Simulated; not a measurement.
# WS2: P on a W site, part 2 of 4

Aim: put P on a W site into a supercell of WS2 (P-3m1 host), relax it, and see where its spin, its levels and any extra charge sit.

DFT PBE, scalar-relativistic, plane waves, PAW. Earlier steps stand in the parts before.

## 3. Relaxing the defect cell

Atoms within 3.2 Å of the site are nudged at random by about 0.03 Å, and the nearest get small starting moments, so that symmetry and spin can break.

File input.yaml:

```yaml
crystal:
  lattice:
    - [9.549626, 0.0, 0.0]
    - [-4.774813, 8.270218, 0.0]
    - [0.0, 0.0, 23.668763]
  atoms:
    - { symbol: P, position: [0.1149533477, 0.2200467681, 0.6371121082], spin: 0.5 }
    - { symbol: W, position: [0.1117484598, 0.5556851584, 0.6369584342] }
    - { symbol: W, position: [0.1079486938, 0.8830565899, 0.6376660372] }
    - { symbol: W, position: [0.4393696569, 0.2239085611, 0.6364989174] }
    - { symbol: W, position: [0.439739629, 0.5560245348, 0.6360149514] }
    - { symbol: W, position: [0.444444, 0.888889, 0.637318] }
    - { symbol: W, position: [0.7731603532, 0.219616242, 0.6353424348] }
    - { symbol: W, position: [0.777778, 0.555556, 0.637318] }
    - { symbol: W, position: [0.7767372049, 0.8916439618, 0.6368314685] }
    - { symbol: W, position: [0.222222, 0.111111, 0.362682] }
    - { symbol: W, position: [0.222222, 0.444444, 0.362682] }
    - { symbol: W, position: [0.222222, 0.777778, 0.362682] }
    - { symbol: W, position: [0.555556, 0.111111, 0.362682] }
    - { symbol: W, position: [0.555556, 0.444444, 0.362682] }
    - { symbol: W, position: [0.555556, 0.777778, 0.362682] }
    - { symbol: W, position: [0.888889, 0.111111, 0.362682] }
    - { symbol: W, position: [0.888889, 0.444444, 0.362682] }
    - { symbol: W, position: [0.888889, 0.777778, 0.362682] }
    - { symbol: S, position: [0.111111, 0.222222, 0.296816] }
    - { symbol: S, position: [0.111111, 0.555556, 0.296816] }
    - { symbol: S, position: [0.111111, 0.888889, 0.296816] }
    - { symbol: S, position: [0.444444, 0.222222, 0.296816] }
    - { symbol: S, position: [0.444444, 0.555556, 0.296816] }
    - { symbol: S, position: [0.444444, 0.888889, 0.296816] }
    - { symbol: S, position: [0.777778, 0.222222, 0.296816] }
    - { symbol: S, position: [0.777778, 0.555556, 0.296816] }
    - { symbol: S, position: [0.777778, 0.888889, 0.296816] }
    - { symbol: S, position: [0.2265132066, 0.1146494408, 0.5717258743], spin: 0.5 }
    - { symbol: S, position: [0.2295775808, 0.4476918971, 0.5702127741], spin: 0.5 }
    - { symbol: S, position: [0.222222, 0.777778, 0.571442] }
    - { symbol: S, position: [0.555556, 0.111111, 0.571442] }
    - { symbol: S, position: [0.555556, 0.444444, 0.571442] }
    - { symbol: S, position: [0.555556, 0.777778, 0.571442] }
    - { symbol: S, position: [0.8873091471, 0.110090446, 0.5724662709], spin: 0.5 }
    - { symbol: S, position: [0.888889, 0.444444, 0.571442] }
    - { symbol: S, position: [0.888889, 0.777778, 0.571442] }
    - { symbol: S, position: [0.111111, 0.222222, 0.428558] }
    - { symbol: S, position: [0.111111, 0.555556, 0.428558] }
    - { symbol: S, position: [0.111111, 0.888889, 0.428558] }
    - { symbol: S, position: [0.444444, 0.222222, 0.428558] }
    - { symbol: S, position: [0.444444, 0.555556, 0.428558] }
    - { symbol: S, position: [0.444444, 0.888889, 0.428558] }
    - { symbol: S, position: [0.777778, 0.222222, 0.428558] }
    - { symbol: S, position: [0.777778, 0.555556, 0.428558] }
    - { symbol: S, position: [0.777778, 0.888889, 0.428558] }
    - { symbol: S, position: [0.2209153467, 0.111104006, 0.7044504626], spin: 0.5 }
    - { symbol: S, position: [0.2209624511, 0.4465941184, 0.704249282], spin: 0.5 }
    - { symbol: S, position: [0.222222, 0.777778, 0.703184] }
    - { symbol: S, position: [0.555556, 0.111111, 0.703184] }
    - { symbol: S, position: [0.555556, 0.444444, 0.703184] }
    - { symbol: S, position: [0.555556, 0.777778, 0.703184] }
    - { symbol: S, position: [0.8928061095, 0.1121902181, 0.7026485094], spin: 0.5 }
    - { symbol: S, position: [0.888889, 0.444444, 0.703184] }
    - { symbol: S, position: [0.888889, 0.777778, 0.703184] }
magnetization:
  spin_polarized: true
basis:
  ecutwfc: 420
  fft_grid_basis: typed
kpoints:
  mp_grid: { grid: [3, 3, 1] }
hamiltonian:
  xc: pbe
  pseudopotentials: { kind: paw }
scf:
  occupations: { method: gaussian, width: 0.05 }
output:
  forces: true
  stress: false
  eigenvalues: false
  bader: false
  write_density: false
  volumetric_format: npy
  populations: true
relax:
  adjacent_minimum: "off"
  max_steps: 30
  f_tol: 0.05
```

Run with:

```sh
dft run input.yaml --threads 8 --pin off --max-ram 16384MiB --backend cpu --events-out ev --progress --plain --runs-dir out
```

Log:

```text
settings of this run that can trade accuracy for cost: output.eigenvalues: false. Do not mix this run's numbers with those of runs without the same settings; the input reference describes each key
Warning: RAYON_NUM_THREADS=8 ignored (pool sized by the plan → 8); use --threads N
Engine: dft, aarch64-unknown-linux-gnu
Pseudopotentials: kind: paw
Pseudopotential: P, paw, valence charge 5, recommended cutoff 420 eV (normal), P.paw
Pseudopotential: W, paw, valence charge 14, recommended cutoff 420 eV (normal), W.paw
Pseudopotential: S, paw, valence charge 6, recommended cutoff 420 eV (normal), S.paw
Functional definition: PBE
  parameter kappa = 0.804
  parameter beta = 0.06672455060314922
  exchange = pbe_x(kappa = kappa, mu = beta*pi^2/3)
  correlation = pbe_c(beta = beta)
Crystal: 54 atoms, lattice volume = 1869.299 Å³
Basis set: ecut = 420 eV, 36463 PW (Γ), exchange–correlation on 128×128×320 points (8 copies of the dense FFT grid, shifted against one another)
Bands: 286, of which v1, the nominal top of the filled ones, is band 230 counted from 1 (229 counted from 0)
Symmetry: 1 space group operations
Space group: P1 (ITA 1), of the structure as read, at distance tolerance 1.2e-4 Å
Magnetic group: BNS 1.1 (UNI 1), of the structure as read, at distance tolerance 1.2e-4 Å
k-points: 5 of 9 (time reversal used)
Non-local potential: P, projectors of the file, l = 0: 2, l = 1: 2, l = 2: 2
Non-local potential: W, projectors of the file, l = 0: 3, l = 1: 2, l = 2: 2, l = 3: 1
Non-local potential: S, projectors of the file, l = 0: 2, l = 1: 2, l = 2: 2
PAW form: soft (Blöchl's): semilocal exchange-correlation on the pseudo side does not see the compensation charge
PAW one-centre angular grid: P, 110 points (default); XC on 64 Gauss nodes
PAW one-centre angular grid: W, 590 points (default); XC on 64 Gauss nodes
PAW one-centre angular grid: S, 110 points (default); XC on 64 Gauss nodes
Starting moments: Σ|m| = 3.5 μB on 7 of 54 sites
Initial wavefunctions: pseudopotential atomic-orbital guess
Functional: x = pbe(κ = 0.804, μ = 0.2195149727645171), c = pbe(β = 0.06672455060314922)
SCF iter   1: F=—  HF=-209814.296443 eV  |F-HF|=—  |Δ(HF+E_count)|=         —  Δρ=1.70e-2 (↑1.68e-2 ↓1.70e-2)  dr2=2.39e1  dr2_m=2.00e-1  M=0.553 μB ∫|m|=0.911 μB  β_m=0.30  ethr=3.10e-3  ⟨swp⟩=7.3  Hψ=12996  notcnv=0  defer=1
Mixer restart at iter 1: flushing history
preconditioner: auto → Resta (q_TF=auto, 2.159 Å⁻¹)  ε∞=4.2  [insulator: Δε(μ)=0.098 eV  Ē_g=8.679 eV  σ=0.050 eV  W_gap=0.61  n_scr=310 (ndim 8)  ℏωp=15.4 eV  f_vac=0.449  D(μ)=4.39/eV (n_scr^D=4)  ε∞_Penn≈4.2  vacuum switching on, ρ_ref=5.5e-3 e/Å³]
spin=Collinear: Resta preconditioning applied to the charge; magnetization (m = ρ↑ − ρ↓) channel mixes plain (no charge-response kernel on spin).
SCF iter   2: F=—  HF=-209811.105290 eV  |F-HF|=—  |Δ(HF+E_count)|=    3.19e0  Δρ=1.10e-2 (↑1.07e-2 ↓1.10e-2)  dr2=9.36e0  dr2_m=1.11e-1  M=0.534 μB ∫|m|=0.766 μB  β_m=0.50  ethr=3.10e-3  ⟨swp⟩=3.0  Hψ=4892  notcnv=0  defer=495
SCF iter   3: F=—  HF=-209810.523110 eV  |F-HF|=—  |Δ(HF+E_count)|=   5.82e-1  Δρ=4.09e-3 (↑3.67e-3 ↓4.09e-3)  dr2=1.04e0  dr2_m=1.74e-2  M=0.402 μB ∫|m|=0.487 μB  β_m=0.54  ethr=2.04e-3  ⟨swp⟩=2.2  Hψ=4180  notcnv=0  defer=495
SCF iter   4: F=—  HF=-209810.718581 eV  |F-HF|=—  |Δ(HF+E_count)|=   1.95e-1  Δρ=1.46e-3 (↑1.35e-3 ↓1.46e-3)  dr2=2.24e-1  dr2_m=2.82e-3  M=0.305 μB ∫|m|=0.347 μB  β_m=0.63  ethr=2.26e-4  ⟨swp⟩=3.0  Hψ=4615  notcnv=0  defer=494
SCF iter   5: F=—  HF=-209810.748173 eV  |F-HF|=—  |Δ(HF+E_count)|=         —  Δρ=1.11e-3 (↑1.11e-3 ↓1.10e-3)  dr2=3.33e-1  dr2_m=7.70e-4  M=0.210 μB ∫|m|=0.234 μB  β_m=0.63  ethr=4.89e-5  ⟨swp⟩=3.3  Hψ=5374  notcnv=0  defer=488
SCF iter   6: F=—  HF=-209810.758237 eV  |F-HF|=—  |Δ(HF+E_count)|=   1.01e-2  Δρ=1.17e-3 (↑1.08e-3 ↓1.17e-3)  dr2=3.83e-1  dr2_m=1.53e-4  M=0.173 μB ∫|m|=0.192 μB  β_m=0.47  ethr=4.89e-5  ⟨swp⟩=2.9  Hψ=4600  notcnv=0  defer=488
SCF iter   7: F=—  HF=-209810.730461 eV  |F-HF|=—  |Δ(HF+E_count)|=   2.78e-2  Δρ=4.73e-4 (↑4.26e-4 ↓4.73e-4)  dr2=5.58e-2  dr2_m=5.87e-5  M=0.177 μB ∫|m|=0.195 μB  β_m=0.58  ethr=4.89e-5  ⟨swp⟩=2.0  Hψ=3117  notcnv=0  defer=488
SCF iter   8: F=—  HF=-209810.726521 eV  |F-HF|=—  |Δ(HF+E_count)|=   3.94e-3  Δρ=1.54e-4 (↑1.37e-4 ↓1.54e-4)  dr2=4.59e-3  dr2_m=3.49e-5  M=0.170 μB ∫|m|=0.186 μB  β_m=0.60  ethr=1.22e-5  ⟨swp⟩=2.0  Hψ=3677  notcnv=0  defer=488
SCF iter   9: F=—  HF=-209810.726902 eV  |F-HF|=—  |Δ(HF+E_count)|=   3.80e-4  Δρ=6.45e-5 (↑4.90e-5 ↓6.45e-5)  dr2=5.81e-4  dr2_m=1.77e-5  M=0.147 μB ∫|m|=0.162 μB  β_m=0.57  ethr=9.99e-7  ⟨swp⟩=2.0  Hψ=4454  notcnv=0  defer=488
SCF iter  10: F=—  HF=-209810.726925 eV  |F-HF|=—  |Δ(HF+E_count)|=   2.34e-5  Δρ=4.24e-5 (↑4.24e-5 ↓3.92e-5)  dr2=1.96e-4  dr2_m=1.39e-5  M=0.135 μB ∫|m|=0.149 μB  β_m=0.54  ethr=1.26e-7  ⟨swp⟩=2.0  Hψ=4091  notcnv=0  defer=488
SCF iter  11: F=—  HF=-209810.726957 eV  |F-HF|=—  |Δ(HF+E_count)|=   3.19e-5  Δρ=3.12e-5 (↑3.12e-5 ↓2.66e-5)  dr2=3.60e-5  dr2_m=1.17e-5  M=0.124 μB ∫|m|=0.137 μB  β_m=0.61  ethr=4.28e-8  ⟨swp⟩=2.0  Hψ=3953  notcnv=0  defer=488
SCF iter  12: F=—  HF=-209810.726990 eV  |F-HF|=—  |Δ(HF+E_count)|=   3.30e-5  Δρ=2.69e-5 (↑2.28e-5 ↓2.69e-5)  dr2=2.66e-5  dr2_m=9.09e-6  M=0.112 μB ∫|m|=0.123 μB  β_m=0.65  ethr=7.85e-9  ⟨swp⟩=2.9  Hψ=4959  notcnv=0  defer=488
SCF iter  13: F=—  HF=-209810.727018 eV  |F-HF|=—  |Δ(HF+E_count)|=   2.81e-5  Δρ=2.09e-5 (↑2.08e-5 ↓2.09e-5)  dr2=1.80e-5  dr2_m=6.19e-6  M=0.093 μB ∫|m|=0.102 μB  β_m=0.67  ethr=5.79e-9  ⟨swp⟩=2.9  Hψ=5004  notcnv=0  defer=488
SCF iter  14: F=—  HF=-209810.727036 eV  |F-HF|=—  |Δ(HF+E_count)|=   1.83e-5  Δρ=1.67e-5 (↑1.66e-5 ↓1.67e-5)  dr2=9.66e-6  dr2_m=4.11e-6  M=0.077 μB ∫|m|=0.084 μB  β_m=0.72  ethr=3.91e-9  ⟨swp⟩=3.0  Hψ=5363  notcnv=0  defer=488
SCF iter  15: F=—  HF=-209810.727061 eV  |F-HF|=—  |Δ(HF+E_count)|=   2.47e-5  Δρ=1.10e-5 (↑1.10e-5 ↓1.07e-5)  dr2=8.21e-6  dr2_m=1.59e-6  M=0.049 μB ∫|m|=0.053 μB  β_m=0.67  ethr=2.10e-9  ⟨swp⟩=3.0  Hψ=6241  notcnv=0  defer=488
SCF iter  16: F=—  HF=-209810.727072 eV  |F-HF|=—  |Δ(HF+E_count)|=   1.15e-5  Δρ=8.35e-6 (↑6.62e-6 ↓8.35e-6)  dr2=8.23e-6  dr2_m=4.32e-7  M=0.025 μB ∫|m|=0.028 μB  β_m=0.57  ethr=1.79e-9  ⟨swp⟩=1.8  Hψ=8991  notcnv=0
SCF iter  17: F=-209810.727074 eV  HF=-209810.727075 eV  |F-HF|=1.21e-6  |Δ(HF+E_count)|=   3.00e-6  Δρ=3.83e-6 (↑3.47e-6 ↓3.83e-6)  dr2=1.77e-6  dr2_m=8.25e-8  M=0.010 μB ∫|m|=0.011 μB  ethr=1.79e-9  ⟨swp⟩=4.0  Hψ=6950  notcnv=0
WARN: the starting moments were not kept: the SCF closed with an absolute magnetisation of 1.0e-2 μB, where they sum to 3.5 μB in size (7 sites). That is at most 0.1 of that sum. Measured as dr2_m measures the in/out step, that magnetisation stands 3.1e-6 eV from none, at or under the dr2_threshold of 6.3e-5 eV: it is no larger than a step whose dr2_m would equal this threshold. The system may hold no moment; this SCF shows only that its start led to no more than that. To try another start: raise the starting moments (crystal.atoms[].spin, magnetization.per_species, magnetization.initial_magnetization, or on a non-collinear deck that types none of these the spinor_matrix: blocks that start its atoms; where the total moment is fixed, keep their sum and leave initial_magnetization as it is; typed ones take the place of any that the run laid by itself, positive ones on a crystal's lanthanoids without a Hubbard term where scf.initial_density.shell_occupations: [] is typed) or, if the notice of its spin-set hold's release reads "site moments contracting" or "site moments show no strong build", lengthen the hold (scf.mixing.spin_hold: { on: { confirm: 4 } }). Each may lead to a state that holds a moment. A second SCF, from the converged charge density, with the starting moments and any scf.initial_density.shell_occupations laid on it anew, would have followed, and was not run: the deck does not ask for one (magnetization.retry_lost_moments is false, the default). To let it run, set magnetization.retry_lost_moments: true and run the deck again, where that key's refused combinations let it; where memory then withholds it, that run's warning says so.
SCF 1 converged in 17 iterations: F = -209810.727074 eV  dr2 = 1.77e-6
relax step   1: F+E_penalty+E_count = -209810.72707420 eV  Δ(F+E_penalty+E_count) = +0.000e0 eV  max|allowed force component| = 2.239e0 eV/Å  Δτ_max = 0.0000 Å  (17 SCF iters, dr2 threshold 6.25e-5 eV, accepted)
[... 45 lines left out ...]
relax step   2: F+E_penalty+E_count = -209811.04829650 eV  Δ(F+E_penalty+E_count) = -3.212e-1 eV  max|allowed force component| = 1.179e0 eV/Å  Δτ_max = 0.1969 Å  (28 SCF iters, dr2 threshold 1.00e-4 eV, accepted)
[... 36 lines left out ...]
relax step   3: F+E_penalty+E_count = -209811.41885560 eV  Δ(F+E_penalty+E_count) = -3.706e-1 eV  max|allowed force component| = 2.550e-1 eV/Å  Δτ_max = 0.2000 Å  (21 SCF iters, dr2 threshold 8.68e-5 eV, accepted)
[... 42 lines left out ...]
relax step   4: F+E_penalty+E_count = -209811.45488318 eV  Δ(F+E_penalty+E_count) = -3.603e-2 eV  max|allowed force component| = 1.002e-1 eV/Å  Δτ_max = 0.0674 Å  (23 SCF iters, dr2 threshold 4.06e-6 eV, accepted)
[... 15 lines left out ...]
relax step   5: F+E_penalty+E_count = -209811.46438613 eV  Δ(F+E_penalty+E_count) = -9.503e-3 eV  max|allowed force component| = 8.298e-2 eV/Å  Δτ_max = 0.0475 Å  (11 SCF iters, accepted)
[... 49 lines left out ...]
relax step   6: F+E_penalty+E_count = -209811.47395834 eV  Δ(F+E_penalty+E_count) = -9.572e-3 eV  max|allowed force component| = 5.762e-2 eV/Å  Δτ_max = 0.0603 Å  (28 SCF iters, accepted)
SCF iter   1: F=—  HF=-209811.532091 eV  |F-HF|=—  |Δ(HF+E_count)|=         —  Δρ=2.65e-3 (↑2.62e-3 ↓2.65e-3)  dr2=3.76e-1  dr2_m=1.79e-3  M=-0.007 μB ∫|m|=0.059 μB  β_m=0.30  ethr=8.95e-4  ⟨swp⟩=6.0  Hψ=6181  notcnv=0  defer=520
preconditioner: auto → Resta (q_TF=auto, 2.159 Å⁻¹)  ε∞=4.4  [insulator: Δε(μ)=0.243 eV  Ē_g=8.393 eV  σ=0.050 eV  W_gap=0.59  n_scr=310 (ndim 8)  ℏωp=15.4 eV  f_vac=0.457  D(μ)=16.39/eV (n_scr^D=50)  ε∞_Penn≈4.4  vacuum switching on, ρ_ref=5.1e-3 e/Å³]
spin=Collinear: Resta preconditioning applied to the charge; magnetization (m = ρ↑ − ρ↓) channel mixes plain (no charge-response kernel on spin).
SCF iter   2: F=—  HF=-209811.490166 eV  |F-HF|=—  |Δ(HF+E_count)|=   4.19e-2  Δρ=1.85e-3 (↑1.84e-3 ↓1.85e-3)  dr2=1.23e-1  dr2_m=9.72e-4  M=-0.008 μB ∫|m|=0.048 μB  β_m=0.54  ethr=8.19e-5  ⟨swp⟩=2.0  Hψ=4478  notcnv=0  defer=520
SCF iter   3: F=—  HF=-209811.479956 eV  |F-HF|=—  |Δ(HF+E_count)|=   1.02e-2  Δρ=6.42e-4 (↑6.34e-4 ↓6.42e-4)  dr2=2.57e-2  dr2_m=1.35e-4  M=-0.008 μB ∫|m|=0.023 μB  β_m=0.58  ethr=2.68e-5  ⟨swp⟩=2.0  Hψ=4824  notcnv=0  defer=520
SCF iter   4: F=—  HF=-209811.479322 eV  |F-HF|=—  |Δ(HF+E_count)|=   6.34e-4  Δρ=9.86e-5 (↑9.51e-5 ↓9.86e-5)  dr2=8.49e-4  dr2_m=4.69e-6  M=-0.009 μB ∫|m|=0.011 μB  β_m=0.75  ethr=5.61e-6  ⟨swp⟩=2.0  Hψ=3596  notcnv=0  defer=520
SCF iter   5: F=—  HF=-209811.479464 eV  |F-HF|=—  |Δ(HF+E_count)|=   1.41e-4  Δρ=6.24e-5 (↑6.24e-5 ↓6.23e-5)  dr2=1.15e-3  dr2_m=4.25e-7  M=-0.009 μB ∫|m|=0.010 μB  β_m=0.75  ethr=1.85e-7  ⟨swp⟩=2.0  Hψ=4476  notcnv=0  defer=520
SCF iter   6: F=—  HF=-209811.479400 eV  |F-HF|=—  |Δ(HF+E_count)|=   6.32e-5  Δρ=3.38e-5 (↑3.38e-5 ↓3.38e-5)  dr2=3.25e-4  dr2_m=5.21e-8  M=-0.009 μB ∫|m|=0.010 μB  β_m=0.59  ethr=1.85e-7  ⟨swp⟩=2.0  Hψ=3894  notcnv=0  defer=520
SCF iter   7: F=—  HF=-209811.479372 eV  |F-HF|=—  |Δ(HF+E_count)|=   2.81e-5  Δρ=1.10e-5 (↑1.09e-5 ↓1.10e-5)  dr2=2.32e-5  dr2_m=1.45e-8  M=-0.009 μB ∫|m|=0.010 μB  β_m=0.75  ethr=7.08e-8  ⟨swp⟩=2.0  Hψ=3235  notcnv=0  defer=520
SCF iter   8: F=—  HF=-209811.479374 eV  |F-HF|=—  |Δ(HF+E_count)|=   1.66e-6  Δρ=6.75e-6 (↑6.75e-6 ↓6.72e-6)  dr2=1.24e-5  dr2_m=2.78e-9  M=-0.009 μB ∫|m|=0.010 μB  β_m=0.77  ethr=5.06e-9  ⟨swp⟩=2.0  Hψ=4360  notcnv=0  defer=520
SCF iter   9: F=—  HF=-209811.479375 eV  |F-HF|=—  |Δ(HF+E_count)|=   1.01e-6  Δρ=7.03e-6 (↑7.03e-6 ↓7.03e-6)  dr2=1.48e-5  dr2_m=9.51e-10  M=-0.009 μB ∫|m|=0.010 μB  β_m=0.59  ethr=2.70e-9  ⟨swp⟩=2.2  Hψ=4102  notcnv=0  defer=520
SCF iter  10: F=—  HF=-209811.479374 eV  |F-HF|=—  |Δ(HF+E_count)|=   1.28e-6  Δρ=1.50e-6 (↑1.48e-6 ↓1.50e-6)  dr2=4.50e-7  dr2_m=1.28e-9  M=-0.009 μB ∫|m|=0.010 μB  β_m=0.74  ethr=2.70e-9  ⟨swp⟩=2.0  Hψ=3594  notcnv=0  defer=520
SCF iter  11: F=—  HF=-209811.479374 eV  |F-HF|=—  |Δ(HF+E_count)|=   2.74e-8  Δρ=8.78e-7 (↑8.78e-7 ↓8.26e-7)  dr2=1.82e-7  dr2_m=8.53e-10  M=-0.010 μB ∫|m|=0.010 μB  β_m=0.66  ethr=9.81e-11  ⟨swp⟩=2.0  Hψ=4472  notcnv=0  defer=520
iter 12 did not close the SCF: its close was put off for a magnetic moment that had not settled (scf_convergence_deferred on its scf_iter line)
SCF iter  12: F=-209811.479374 eV  HF=-209811.479374 eV  |F-HF|=3.75e-8  |Δ(HF+E_count)|=   1.01e-8  Δρ=5.14e-7 (↑4.46e-7 ↓5.14e-7)  dr2=4.77e-8  dr2_m=7.96e-10  M=-0.010 μB ∫|m|=0.010 μB  β_m=0.61  ethr=2.18e-11  ⟨swp⟩=4.0  Hψ=8030  notcnv=0
iter 13 did not close the SCF: its close was put off for a magnetic moment that had not settled (scf_convergence_deferred on its scf_iter line)
SCF iter  13: F=-209811.479374 eV  HF=-209811.479374 eV  |F-HF|=6.11e-10  |Δ(HF+E_count)|=   1.11e-9  Δρ=2.47e-7 (↑2.27e-7 ↓2.47e-7)  dr2=1.52e-9  dr2_m=7.60e-10  M=-0.010 μB ∫|m|=0.010 μB  β_m=0.81  ethr=1.04e-11  ⟨swp⟩=1.4  Hψ=6564  notcnv=0
iter 14 did not close the SCF: its close was put off for a magnetic moment that had not settled (scf_convergence_deferred on its scf_iter line)
SCF iter  14: F=-209811.479374 eV  HF=-209811.479374 eV  |F-HF|=4.31e-9  |Δ(HF+E_count)|=   3.41e-9  Δρ=2.64e-7 (↑2.64e-7 ↓2.46e-7)  dr2=5.35e-9  dr2_m=7.93e-10  M=-0.010 μB ∫|m|=0.010 μB  β_m=0.81  ethr=1.00e-12  ⟨swp⟩=1.0  Hψ=7774  notcnv=0
iter 15 did not close the SCF: its close was put off for a magnetic moment that had not settled (scf_convergence_deferred on its scf_iter line)
SCF iter  15: F=-209811.479374 eV  HF=-209811.479374 eV  |F-HF|=3.58e-9  |Δ(HF+E_count)|=   1.54e-9  Δρ=2.54e-7 (↑2.51e-7 ↓2.54e-7)  dr2=4.81e-9  dr2_m=8.13e-10  M=-0.010 μB ∫|m|=0.011 μB  β_m=0.82  ethr=1.00e-12  ⟨swp⟩=1.0  Hψ=7116  notcnv=0
```

Wall time 44 min (8 threads of Arm Neoverse V2, shared host).

```
step  energy from step 1 (eV)  largest force component (eV/Å)
   1                    0.000                           2.239
   2                   -0.321                           1.179
   3                   -0.692                           0.255
   4                   -0.728                           0.100
   5                   -0.737                           0.083
   6                   -0.747                           0.058
```

The walk ended before the forces met the tolerance; the lowest geometry on it is used below, as a partly relaxed defect.

(Continued in part 3 of 4.)
